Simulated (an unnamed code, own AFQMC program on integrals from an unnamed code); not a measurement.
# WF (doublet): AFQMC on the coupled-cluster ladder at distance W1–F2 = 2.862 Å, def2-SVP

How near does AFQMC come to the top of the ladder for WF (doublet)?

Computed with the unnamed code, Gaussian basis, and an in-house AFQMC program on its integrals; all values are calculated. Level: def2-SVP, frozen cores.

The runs, in order: PBE (unrestricted); r2SCAN (unrestricted); PBE0 (unrestricted); B3LYP (unrestricted); wB97M-V (unrestricted); B2PLYP (unrestricted); Phaseless AFQMC, CISD trial on ROHF; Phaseless AFQMC, single-determinant trial on ROHF; Phaseless AFQMC, CISD trial on UHF; Phaseless AFQMC, single-determinant trial on UHF.

11 further runs of the same task are left out: 3 for a known fault of the program, 8 that didn't finish.

## 1. The geometry

The geometry derives from a PBE0/def2-TZVP stationary point (not a proven minimum). One bond is set to the value named and the two fragments are kept rigid. No spin-orbit coupling is included. Elements past krypton take def2 core potentials.

2 atoms, charge 0, spin multiplicity 2.

Atoms are counted from 1 here; the program's logs count them from 0.

No contacts short enough for the rule that draws bonds.

As a file:

```
W     0.00000    0.00000    0.00000
F     0.00000    0.00000    2.86200
```

## 2. PBE (unrestricted)

in.yaml reads:

```yaml
crystal:
  periodic: [false, false, false]
  atoms:
    - {symbol: W, position_ang: [0.000000, 0.000000, 0.000000]}
    - {symbol: F, position_ang: [0.000000, 0.000000, 2.862000]}
basis:
  gaussian: {orbitals: def2-SVP}
magnetization: {spin_polarized: true, initial_magnetization: 1}
hamiltonian: {xc: {name: PBE}}
output: {orbitals: {seedname: orbitals}}
```

Launch:

```sh
$ dft run in.yaml --threads 1 --pin off --events-out ev --progress --plain --max-ram 1382MiB
```

The log of the run:

```text
Functional definition: PBE
  name "PBE"
  cite "Perdew, Burke & Ernzerhof, Phys. Rev. Lett. 77, 3865 (1996) doi:10.1103/PhysRevLett.77.3865"
  parent pbe
  parameter kappa = 0.804
  parameter beta = 0.06672455060314922
  exchange = pbe_x(kappa = kappa, mu = beta*pi^2/3)
  correlation = pbe_c(beta = beta)
455 factors; their error is unknown
mean field evaluation 1: about -4522.9147 eV, gradient 3.5e1 eV
mean field evaluation 2: about -4142.8108 eV, gradient 1.5e2 eV
mean field evaluation 4: about -4283.3534 eV, gradient 2.0e2 eV
mean field evaluation 8: about -4523.2809 eV, gradient 2.1e1 eV
mean field evaluation 16: about -4531.7339 eV, gradient 3.2e-1 eV
mean field evaluation 32: about -4522.9147 eV, gradient 3.5e1 eV
mean field evaluation 64: about -4531.3487 eV, gradient 4.5e-2 eV
mean field evaluation 96: about -4531.2028 eV, gradient 2.6e-4 eV
mean field evaluation 128: about -4530.2803 eV, gradient 8.3e0 eV
mean field evaluation 160: about -4531.4917 eV, gradient 1.5e-6 eV
mean field evaluation 192: about -4531.6812 eV, gradient 4.0e-1 eV
mean field -4531.70398434 eV, -166.5370497251 hartree, gradient 1.5e-6 eV, S^2 2.631614; 4 other end points of the search recorded, 0 dependent functions left out
reference -4531.70401864 eV, -166.5370509857 hartree; 12, 11 occupied and 34, 35 virtual orbitals, 455 factors
Total energy: -4531.70401864 eV, -166.5370509857 hartree
```

It took 19 s on 1 thread of Arm Neoverse V1, shared host.

From the report: ⟨S²⟩ of the determinant 2.632 (pure doublet: 0.75). The determinant is far from a pure spin state, so its energy mixes those of several spin states (harmless only where they are near-degenerate, as at dissociation).

## 3. r2SCAN (unrestricted)

in.yaml: that of step 2 with these lines changed.

```diff
@@ -8,3 +8,2 @@
 magnetization: {spin_polarized: true, initial_magnetization: 1}
-hamiltonian: {xc: {name: PBE}}
-output: {orbitals: {seedname: orbitals}}
+hamiltonian: {xc: {name: r2SCAN}}
```

The command is unchanged.

The log of the run (excerpt; [...] marks lines left out):

```text
Functional definition: r2SCAN
  name "r2SCAN"
  cite "Furness, Kaplan, Ning, Perdew & Sun, J. Phys. Chem. Lett. 11, 8208 (2020) doi:10.1021/acs.jpclett.0c02405"
  cite "Furness, Kaplan, Ning, Perdew & Sun, J. Phys. Chem. Lett. 11, 9248 (2020) doi:10.1021/acs.jpclett.0c03077"
  parent r2scan
[...]
455 factors; their error is unknown
[...]
mean field -4533.11010773 eV, -166.5887238069 hartree, gradient 6.0e-6 eV, S^2 2.802969; 24 other end points of the search recorded, 0 dependent functions left out
reference -4533.11012908 eV, -166.5887245911 hartree; 12, 11 occupied and 34, 35 virtual orbitals, 455 factors
Total energy: -4533.11012908 eV, -166.5887245911 hartree
```

It took 95 s on 1 thread of Arm Neoverse V1, shared host.

From the report: ⟨S²⟩ of the determinant 2.803 (pure doublet: 0.75). The determinant is far from a pure spin state, so its energy mixes those of several spin states (harmless only where they are near-degenerate, as at dissociation).

## 4. PBE0 (unrestricted)

in.yaml: that of step 3 with these lines changed.

```diff
@@ -8,2 +8,3 @@
 magnetization: {spin_polarized: true, initial_magnetization: 1}
-hamiltonian: {xc: {name: r2SCAN}}
+hamiltonian: {xc: {name: PBE0}}
+output: {orbitals: {seedname: orbitals}}
```

Launched as before.

The log of the run (excerpt; [...] marks lines left out):

```text
Functional definition: PBE0
  name "PBE0"
  cite "Adamo & Barone, J. Chem. Phys. 110, 6158 (1999) doi:10.1063/1.478522"
  cite "Perdew, Burke & Ernzerhof, Phys. Rev. Lett. 77, 3865 (1996) doi:10.1103/PhysRevLett.77.3865"
  parent pbe
[...]
443 factors; integrals over basis functions are off by at most 5.7e-4 eV
[...]
mean field -4530.11450791 eV, -166.4786375439 hartree, gradient 1.9e-6 eV, S^2 2.827640; 21 other end points of the search recorded, 0 dependent functions left out
reference -4530.11453395 eV, -166.4786385006 hartree; 12, 11 occupied and 34, 35 virtual orbitals, 443 factors
Total energy: -4530.11453395 eV, -166.4786385006 hartree
```

Wall time 37 s (1 thread of Arm Neoverse V1, shared host).

From the report: ⟨S²⟩ of the determinant 2.828 (pure doublet: 0.75). The determinant is far from a pure spin state, so its energy mixes those of several spin states (harmless only where they are near-degenerate, as at dissociation).

## 5. B3LYP (unrestricted)

in.yaml: that of step 4 with these lines changed.

```diff
@@ -8,3 +8,2 @@
 magnetization: {spin_polarized: true, initial_magnetization: 1}
-hamiltonian: {xc: {name: PBE0}}
-output: {orbitals: {seedname: orbitals}}
+hamiltonian: {xc: {name: B3LYP}}
```

Launched as before.

The log of the run (excerpt; [...] marks lines left out):

```text
Functional definition: B3LYP
  name "B3LYP"
  cite "Stephens, Devlin, Chabalowski & Frisch, J. Phys. Chem. 98, 11623 (1994) doi:10.1021/j100096a001"
  cite "Becke, Phys. Rev. A 38, 3098 (1988) doi:10.1103/PhysRevA.38.3098"
  cite "Lee, Yang & Parr, Phys. Rev. B 37, 785 (1988) doi:10.1103/PhysRevB.37.785"
  cite "Vosko, Wilk & Nusair, Can. J. Phys. 58, 1200 (1980) doi:10.1139/p80-159"
[...]
443 factors; integrals over basis functions are off by at most 5.7e-4 eV
[...]
mean field -4533.82855898 eV, -166.6151264030 hartree, gradient 1.3e-6 eV, S^2 2.722959; 13 other end points of the search recorded, 0 dependent functions left out
reference -4533.82873688 eV, -166.6151329408 hartree; 12, 11 occupied and 34, 35 virtual orbitals, 443 factors
Total energy: -4533.82873688 eV, -166.6151329408 hartree
```

Run time: 31 s. Hardware: 1 thread of Arm Neoverse V1, shared host.

From the report: ⟨S²⟩ of the determinant 2.723 (pure doublet: 0.75). The determinant is far from a pure spin state, so its energy mixes those of several spin states (harmless only where they are near-degenerate, as at dissociation).

## 6. wB97M-V (unrestricted)

in.yaml: that of step 5 with these lines changed.

```diff
@@ -8,2 +8,3 @@
 magnetization: {spin_polarized: true, initial_magnetization: 1}
-hamiltonian: {xc: {name: B3LYP}}
+hamiltonian: {xc: {name: wB97M-V}}
+output: {orbitals: {seedname: orbitals}}
```

Launched as before.

The log of the run (excerpt; [...] marks lines left out):

```text
Functional definition: wB97M-V
  name "wB97M-V"
  cite "Mardirossian & Head-Gordon, J. Chem. Phys. 144, 214110 (2016) doi:10.1063/1.4952647"
  cite "Becke, J. Chem. Phys. 107, 8554 (1997) doi:10.1063/1.475007"
  cite "Vydrov & Van Voorhis, J. Chem. Phys. 133, 244103 (2010) doi:10.1063/1.3521275"
  # Of w^i u^j: cxij and so on, Table III.
[...]
  gx(w, u) = 1 - cx + cx01*u + cx10*w
  gss(w, u) = css00 + css04*u^4 + css10*w + css20*w^2 + css43*w^4*u^3
  gos(w, u) = cos00 + cos10*w + (cos20 + cos21*u)*w^2 + (cos60 + cos61*u)*w^6
[...]
      + integral(e_c_pw_mod_opposite_spin*gos(b97_w_opposite, b97_u_opposite)) + vv10(b, c)
443 factors; integrals over basis functions are off by at most 5.7e-4 eV
99 factors; integrals over basis functions are off by at most 8.1e-4 eV
[...]
mean field -4529.52627494 eV, -166.4570203808 hartree, gradient 2.7e-6 eV, S^2 2.620977; 17 other end points of the search recorded, 0 dependent functions left out
reference -4529.52631761 eV, -166.4570219490 hartree; 12, 11 occupied and 34, 35 virtual orbitals, 443 factors
Total energy: -4529.52631761 eV, -166.4570219490 hartree
```

Run time: 2.7 min. Hardware: 1 thread of Arm Neoverse V1, shared host; peak memory 0.25 GiB.

From the report: ⟨S²⟩ of the determinant 2.621 (pure doublet: 0.75). The determinant is far from a pure spin state, so its energy mixes those of several spin states (harmless only where they are near-degenerate, as at dissociation).

## 7. B2PLYP (unrestricted)

in.yaml: that of step 6 with these lines changed.

```diff
@@ -8,3 +8,3 @@
 magnetization: {spin_polarized: true, initial_magnetization: 1}
-hamiltonian: {xc: {name: wB97M-V}}
-output: {orbitals: {seedname: orbitals}}
+hamiltonian: {xc: {name: B2PLYP}}
+correlation: {electrons: outside_noble_gas}
```

The command is unchanged.

The log of the run (excerpt; [...] marks lines left out):

```text
Functional definition: B2PLYP
  name "B2PLYP"
  cite "Grimme, J. Chem. Phys. 124, 034108 (2006) doi:10.1063/1.2148954"
  cite "Becke, Phys. Rev. A 38, 3098 (1988) doi:10.1103/PhysRevA.38.3098"
  cite "Lee, Yang & Parr, Phys. Rev. B 37, 785 (1988) doi:10.1103/PhysRevB.37.785"
[...]
443 factors; integrals over basis functions are off by at most 5.7e-4 eV
[...]
mean field -4522.93581045 eV, -166.2148252781 hartree, gradient 1.2e-6 eV, S^2 2.882078; 34 other end points of the search recorded, 0 dependent functions left out
5 core orbitals not correlated: weight in the atoms' cores, before any rotation towards them, 1.000 or more for the frozen orbitals, at most 0.000 for the correlated occupied ones
reference -4522.93592304 eV, -166.2148294156 hartree; 7, 6 occupied and 34, 35 virtual orbitals, 443 factors
second order -8.60602704 eV of doubles, -0.00000000 eV of singles
Total energy: -4525.25955034 eV, -166.3002211439 hartree
```

Run time: 99 s. Hardware: 1 thread of Arm Neoverse V1, shared host.

From the report: ⟨S²⟩ of the determinant 2.882 (pure doublet: 0.75). The determinant is far from a pure spin state, so its energy mixes those of several spin states (harmless only where they are near-degenerate, as at dissociation).

## 8. Phaseless AFQMC, CISD trial on ROHF

It reads the integrals that the CCSD(T) run on this determinant wrote.

Launch:

```sh
$ afqmc ham --method phaseless --trial cisd --walkers 60 --populations 1 --least-time 40 --time-step 0.005 --steps-per-block 50 --equilibration-blocks 40 --max-blocks 300 --target-error 0.00086 --factor-cut 1e-05 --start spin_pure --seed 6135 --release-times 0.24,0.6,1.2,1.8,2.6 --release-step 0.04 --release-every 4 --taylor-order 6
```

The log of the run:

```text
orbitals 41  electrons 7 6  factors 305 of 443
reference energy -165.47233634 Eh
CCSD correlation -0.30606308 Eh in 146 cycles, weight of the determinant in the CISD state 0.5832
energy of the start -165.778398 Eh
 block  time / (1/Eh)  mean weight  energy / Eh
     1     0.250  0.9974  -165.774783
     2     0.500  0.9991  -165.778776
     3     0.750  0.9999  -165.777653
     4     1.000  0.9997  -165.780611
     5     1.250  1.0009  -165.785938
     6     1.500  0.9968  -165.780218
     7     1.750  1.0007  -165.780325
     8     2.000  1.0019  -165.794617
     9     2.250  1.0016  -165.784891
    10     2.500  0.9979  -165.781698
    17     4.250  0.9986  -165.805107
    25     6.250  1.0001  -165.797847
    33     8.250  1.0002  -165.774447
    41    10.250  1.0025  -165.781983
    49    12.250  0.9992  -165.801684
    57    14.250  0.9964  -165.798758
    65    16.250  0.9994  -165.797927
    73    18.250  0.9962  -165.811505
    81    20.250  0.9992  -165.812851
    89    22.250  1.0011  -165.774895
    97    24.250  1.0020  -165.820811
   105    26.250  1.0034  -165.877744
   113    28.250  1.0012  -165.752271
   121    30.250  0.9994  -165.782947
   129    32.250  1.0030  -165.794746
   137    34.250  1.0018  -165.819994
   145    36.250  0.9991  -165.778402
   153    38.250  0.9993  -165.772084
   161    40.250  0.9990  -165.786425
   169    42.250  0.9968  -165.806010
   177    44.250  1.0014  -165.811709
   185    46.250  1.0027  -165.789508
   193    48.250  0.9999  -165.777423
   201    50.250  1.0005  -165.804822
   209    52.250  0.9987  -165.811403
   217    54.250  0.9942  -165.847065
   225    56.250  0.9990  -165.821139
   233    58.250  1.0016  -165.809801
   241    60.250  1.0046  -165.773883
   249    62.250  1.0060  -165.810020
   257    64.250  0.9992  -165.767125
   265    66.250  0.9976  -165.752393
   273    68.250  0.9989  -165.777424
   281    70.250  0.9998  -165.761706
   289    72.250  0.9980  -165.774333
   297    74.250  1.0044  -165.751448
   305    76.250  0.9958  -165.818689
   313    78.250  0.9998  -165.767209
   321    80.250  0.9975  -165.817252
   329    82.250  0.9980  -165.748729
   337    84.250  1.0059  -165.804832
blocks merged  error / Eh  count
     1  0.001670  300
     2  0.001944  150
     4  0.002204  75
     8  0.002657  37
    16  0.002750  18
    32  0.003433  9
released: time / (1/Eh)  energy / Eh  error  mean overlap
  0.24  -165.797433  0.003676  0.9863
  0.60  -165.798801  0.005410  0.9833
  1.20  -165.795930  0.009056  0.9832
  1.80  -165.807912  0.019483  0.9822
  2.60  -165.793867  0.045562  0.9056
energy -165.796162 +/- 0.002750 Eh
```

Energy -4511.5434 ± 0.0748 eV. The run doesn't count as converged. Caveats: constraint bias not in the error; error above the target; no end.

[end of part 1 of 2]
